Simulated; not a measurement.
# WGe (triplet): wave-function methods side by side, def2-SVP

How much of the correlation energy of WGe (triplet) does each wave-function method recover here?

Method: def2-SVP, core rule «outside noble gas», up to 18 orbitals frozen; program: unnamed code, Gaussian basis.

To be run: UHF; CCSD(T) on ROHF; CISD as a restricted active space (open shells left free, so some higher excitations enter); CCSDT(Q) on ROHF; CCSDT(Q) on UHF.

15 further runs of the same task are left out: 3 for a known fault of the program, 4 that didn't finish, 8 set aside as unsound or not needed. Runs told in other sessions of the task aren't counted.

### 1 What is computed

The geometry is a PBE0/def2-TZVP stationary point (not a proven minimum) of the parent state, kept for this charge and spin. No spin-orbit coupling is included. Elements past krypton take def2 core potentials. The filled d shell of Ge may be among the frozen orbitals whatever the setting's name suggests.

2 atoms, charge 0, spin multiplicity 3.

Atoms are counted from 1 here; the program's logs count them from 0.

Bond lengths: W1–Ge2 2.413 Å.

In the tables R marks a restricted open-shell determinant and U an unrestricted one; energies count from the table's Hartree-Fock row.

### 2 UHF

Contents of in.yaml:

```yaml
crystal:
  periodic: [false, false, false]
  atoms:
    - {symbol: W, position_ang: [0.000000, 0.000000, 0.000000]}
    - {symbol: Ge, position_ang: [0.000000, 0.000000, 2.413000]}
basis:
  gaussian: {orbitals: def2-SVP}
magnetization: {spin_polarized: true, initial_magnetization: 2}
hamiltonian: {xc: hf}
output: {orbitals: {seedname: orbitals}}
```

On the command line:

```
dft run in.yaml --threads 1 --pin off --events-out ev --progress --plain --max-ram 2393MiB
```

Output, shortened:

```text
Functional definition: HF
  name "HF"
  cite "Fock, Z. Phys. 61, 126 (1930) doi:10.1007/BF01340294"
  parent pbe
[...]
630 factors; integrals over basis functions are off by at most 4.4e-4 eV
[...]
mean field -58270.74337712 eV, -2141.4103217807 hartree, gradient 1.7e-5 eV, S^2 4.603568; 13 other end points of the search recorded, 0 dependent functions left out
reference -58270.74337712 eV, -2141.4103217807 hartree; 24, 22 occupied and 40, 42 virtual orbitals, 630 factors
Total energy: -58270.74337712 eV, -2141.4103217807 hartree
```

Run time: 26 s. Hardware: 1 thread of Intel Xeon Platinum 8259CL at 2.50GHz, shared host.

From the report: ⟨S²⟩ of the determinant 4.604 (pure triplet: 2.00). The determinant of HF (⟨S²⟩ 4.60) is far from a pure spin state, so its energy mixes those of several spin states; that is harmless only where they are near-degenerate.

### 3 CCSD(T) on ROHF

Contents of in.yaml:

```yaml
crystal:
  periodic: [false, false, false]
  atoms:
    - {symbol: W, position_ang: [0.000000, 0.000000, 0.000000]}
    - {symbol: Ge, position_ang: [0.000000, 0.000000, 2.413000]}
basis:
  gaussian: {orbitals: def2-SVP}
magnetization: {spin_polarized: false, initial_magnetization: 2}
correlation: {method: ccsd_t, electrons: outside_noble_gas}
```

Launched as before.

Output, shortened:

```text
Functional definition: HF
  name "HF"
  cite "Fock, Z. Phys. 61, 126 (1930) doi:10.1007/BF01340294"
  parent pbe
[...]
630 factors; integrals over basis functions are off by at most 4.4e-4 eV
[...]
mean field -58268.03325537 eV, -2141.3107266433 hartree, gradient 7.9e-6 eV, S^2 2.000000; 39 other end points of the search recorded, 0 dependent functions left out
[...]
determinant -58268.03325537 eV, -2141.3107266433 hartree, with singles and doubles -58274.97876634 eV, -2141.5659694638 hartree
determinant -58268.02837831 eV, -2141.3105474147 hartree, with singles and doubles -58274.98452478 eV, -2141.5661810824 hartree
determinant -58267.87851634 eV, -2141.3050400889 hartree, with singles and doubles -58274.51390407 eV, -2141.5488860905 hartree
determinant -58267.87257825 eV, -2141.3048218681 hartree, with singles and doubles -58274.52400226 eV, -2141.5492571920 hartree
[...]
determinant -58267.80080141 eV, -2141.3021841181 hartree, with singles and doubles -58274.48629942 eV, -2141.5478716382 hartree
determinant -58267.77653110 eV, -2141.3012922005 hartree, with singles and doubles -58274.49527637 eV, -2141.5482015351 hartree
determinant -58267.41772981 eV, -2141.2881064963 hartree, with singles and doubles -58274.71316180 eV, -2141.5562086767 hartree
unrestricted determinant -58270.74337712 eV, -2141.4103217807 hartree, S^2 4.6036
18 core orbitals not correlated: weight in the atoms' cores, before any rotation towards them, 0.999 or more for the frozen orbitals, at most 0.000 for the correlated occupied ones
reference -58268.02837831 eV, -2141.3105474147 hartree; 6, 4 occupied and 40, 42 virtual orbitals, 630 factors
second order -7.15436956 eV of doubles, -0.02664549 eV of singles
cycle   1  -6.98171986 eV  change   -1.3e-6 eV  update   1.0e-5
perturbative correction -0.57038451 eV, -0.0209612441 hartree
Total energy: -58275.58048268 eV, -2141.5880821314 hartree
```

Run time: 2.6 min. Hardware: 1 thread of Intel Xeon Platinum 8259CL at 2.50GHz, shared host.

From the report: correlation -7.5521 eV; T1 0.078; largest double amplitude 0.09.

### 4 CISD as a restricted active space (open shells left free, so some higher excitations enter)

in.yaml: that of step 3 with these lines changed.

```diff
@@ -8,2 +8,2 @@
 magnetization: {spin_polarized: false, initial_magnetization: 2}
-correlation: {method: ccsd_t, electrons: outside_noble_gas}
+correlation: {active_space: {ras: {orbitals: [4, 2, 40], electrons: 10, max_holes: 2, max_particles: 2}, fixed_orbitals: true}}
```

Same command.

Output, shortened:

```text
Functional definition: HF
  name "HF"
  cite "Fock, Z. Phys. 61, 126 (1930) doi:10.1007/BF01340294"
  parent pbe
[...]
630 factors; integrals over basis functions are off by at most 4.4e-4 eV
[...]
mean field -58268.03325537 eV, -2141.3107266433 hartree, gradient 7.9e-6 eV, S^2 2.000000; 19 other end points of the search recorded, 0 dependent functions left out
reference -58268.03325537 eV, -2141.3107266433 hartree; 24, 22 occupied and 40, 42 virtual orbitals, 630 factors
state -58274.01881758 eV, -2141.5306919974 hartree
Total energy: -58274.01881758 eV, -2141.5306919974 hartree
```

It took 38 s on 1 thread of Intel Xeon Platinum 8259CL at 2.50GHz, shared host.

From the report: 57,522 determinants.

### 5 CCSDT(Q) on ROHF

in.yaml: that of step 4 with these lines changed.

```diff
@@ -8,2 +8,2 @@
 magnetization: {spin_polarized: false, initial_magnetization: 2}
-correlation: {active_space: {ras: {orbitals: [4, 2, 40], electrons: 10, max_holes: 2, max_particles: 2}, fixed_orbitals: true}}
+correlation: {method: ccsdt_q, electrons: outside_noble_gas}
```

The command is unchanged.

Output, shortened:

```text
Functional definition: HF
  name "HF"
  cite "Fock, Z. Phys. 61, 126 (1930) doi:10.1007/BF01340294"
  parent pbe
[...]
1080 factors; integrals over basis functions are off by at most 1.3e-7 eV
[...]
mean field -58268.03331508 eV, -2141.3107288375 hartree, gradient 7.1e-6 eV, S^2 2.000000; 40 other end points of the search recorded, 0 dependent functions left out
[...]
determinant -58268.03331508 eV, -2141.3107288375 hartree, with singles and doubles -58274.97881653 eV, -2141.5659713081 hartree
determinant -58268.02843825 eV, -2141.3105496175 hartree, with singles and doubles -58274.98457435 eV, -2141.5661829043 hartree
determinant -58267.87857193 eV, -2141.3050421318 hartree, with singles and doubles -58274.51395422 eV, -2141.5488879333 hartree
determinant -58267.87263272 eV, -2141.3048238697 hartree, with singles and doubles -58274.52405625 eV, -2141.5492591760 hartree
[...]
determinant -58267.80085931 eV, -2141.3021862457 hartree, with singles and doubles -58274.48634488 eV, -2141.5478733089 hartree
determinant -58267.77658931 eV, -2141.3012943395 hartree, with singles and doubles -58274.49532818 eV, -2141.5482034388 hartree
determinant -58267.41778723 eV, -2141.2881086064 hartree, with singles and doubles -58274.71320206 eV, -2141.5562101565 hartree
unrestricted determinant -58270.74342389 eV, -2141.4103234996 hartree, S^2 4.6036
18 core orbitals not correlated: weight in the atoms' cores, before any rotation towards them, 0.999 or more for the frozen orbitals, at most 0.000 for the correlated occupied ones
reference -58268.02843825 eV, -2141.3105496175 hartree; 6, 4 occupied and 40, 42 virtual orbitals, 1080 factors
second order -7.15438699 eV of doubles, -0.02664554 eV of singles
cycle   1  -6.07586783 eV  change     1.1e0 eV  update   2.6e-1
[...]
cycle  34  -7.55560238 eV  change   -1.1e-6 eV  update   1.0e-6
perturbative correction -0.13567139 eV, -0.0049858316 hartree
Total energy: -58275.71971202 eV, -2141.5931987151 hartree
```

It took 4.9 min on 1 thread of Intel Xeon Platinum 8259CL at 2.50GHz, shared host; peak memory 0.78 GiB.

From the report: correlation -7.6913 eV; T1 0.074; largest double amplitude 0.12.

### 6 CCSDT(Q) on UHF

in.yaml: that of step 5 with these lines changed.

```diff
@@ -7,3 +7,3 @@
   gaussian: {orbitals: def2-SVP}
-magnetization: {spin_polarized: false, initial_magnetization: 2}
+magnetization: {spin_polarized: true, initial_magnetization: 2}
 correlation: {method: ccsdt_q, electrons: outside_noble_gas}
```

Same command.

Output, shortened:

```text
Functional definition: HF
  name "HF"
  cite "Fock, Z. Phys. 61, 126 (1930) doi:10.1007/BF01340294"
  parent pbe
[...]
1080 factors; integrals over basis functions are off by at most 1.3e-7 eV
[...]
mean field -58270.74342389 eV, -2141.4103234996 hartree, gradient 2.1e-6 eV, S^2 4.603567; 34 other end points of the search recorded, 0 dependent functions left out
determinant -58270.74342389 eV, -2141.4103234996 hartree, with singles and doubles -58275.01864227 eV, -2141.5674348772 hartree
determinant -58270.37112435 eV, -2141.3966417439 hartree, with singles and doubles -58275.02821664 eV, -2141.5677867286 hartree
determinant -58270.32419122 eV, -2141.3949169831 hartree, with singles and doubles -58275.10602696 eV, -2141.5706462051 hartree
determinant -58269.60777093 eV, -2141.3685890230 hartree, with singles and doubles -58274.35986881 eV, -2141.5432253989 hartree
[...]
determinant -58269.15531576 eV, -2141.3519616020 hartree, with singles and doubles -58274.62023700 eV, -2141.5527937535 hartree
determinant -58269.15262863 eV, -2141.3518628520 hartree, with singles and doubles -58274.61646163 eV, -2141.5526550113 hartree
determinant -58268.08312832 eV, -2141.3125594406 hartree, with singles and doubles -58275.03101474 eV, -2141.5678895569 hartree
18 core orbitals not correlated: weight in the atoms' cores, before any rotation towards them, 0.999 or more for the frozen orbitals, at most 0.000 for the correlated occupied ones
reference -58268.08312832 eV, -2141.3125594406 hartree; 6, 4 occupied and 40, 42 virtual orbitals, 1080 factors
second order -7.01986748 eV of doubles, -0.00000000 eV of singles
cycle   1  -5.99948911 eV  change     1.0e0 eV  update   2.6e-1
[...]
cycle  34  -7.53816581 eV  change   -8.8e-7 eV  update   7.7e-7
perturbative correction -0.15413959 eV, -0.0056645253 hartree
Total energy: -58275.77543372 eV, -2141.5952464499 hartree
```

Wall time 3.8 min (1 thread of Intel Xeon Platinum 8259CL at 2.50GHz, shared host); peak memory 0.61 GiB.

From the report: ⟨S²⟩ of the determinant 2.074 (pure triplet: 2.00); correlation -7.6923 eV; T1 0.088; largest double amplitude 0.12.

### 7 All levels against the top one

No level here is safe as a reference; RCCSDT(Q) serves as a yardstick only. Rows without a time are mean-field rows or come out of runs for another level: lower rungs of the coupled-cluster runs, or the Hartree-Fock search.

Differences are taken before rounding.

```
   method  energy from the lowest ROHF (kcal/mol)  from RCCSDT(Q) (kcal/mol)     time
      ROHF                                   0.00                    +177.25         
      UHF                                 -62.50                    +114.76     26 s
     RMP2                                -165.49                     +11.77         
     CISD                                -138.03                     +39.22     38 s
    RCCSD                                -160.89                     +16.36         
 RCCSD(T)                                -174.04                      +3.21  2.6 min
   RCCSDT                                -174.13                      +3.13         
RCCSDT(Q)                                -177.25                          0  4.9 min
```

Not comparable, so not listed: CCSDT(Q) on UHF (they don't share determinant, frozen orbitals or solution with the rows shown, or repeat one).

### 8 What came out

```
                     quantity            value
RCCSDT(Q) from the ROHF energy       -7.6865 eV
          RMP2 from RCCSDT(Q)  +11.77 kcal/mol
         RCCSD from RCCSDT(Q)  +16.36 kcal/mol
      RCCSD(T) from RCCSDT(Q)   +3.21 kcal/mol
                T1 diagnostic            0.078
```

What this shows: RCCSD(T) misses by +3.21 kcal/mol, 1.8 % of the correlation energy. Warnings: spin contamination; large T1 diagnostic.

With open shells the CI space here admits some higher excitations, so it is larger than plain CISD.
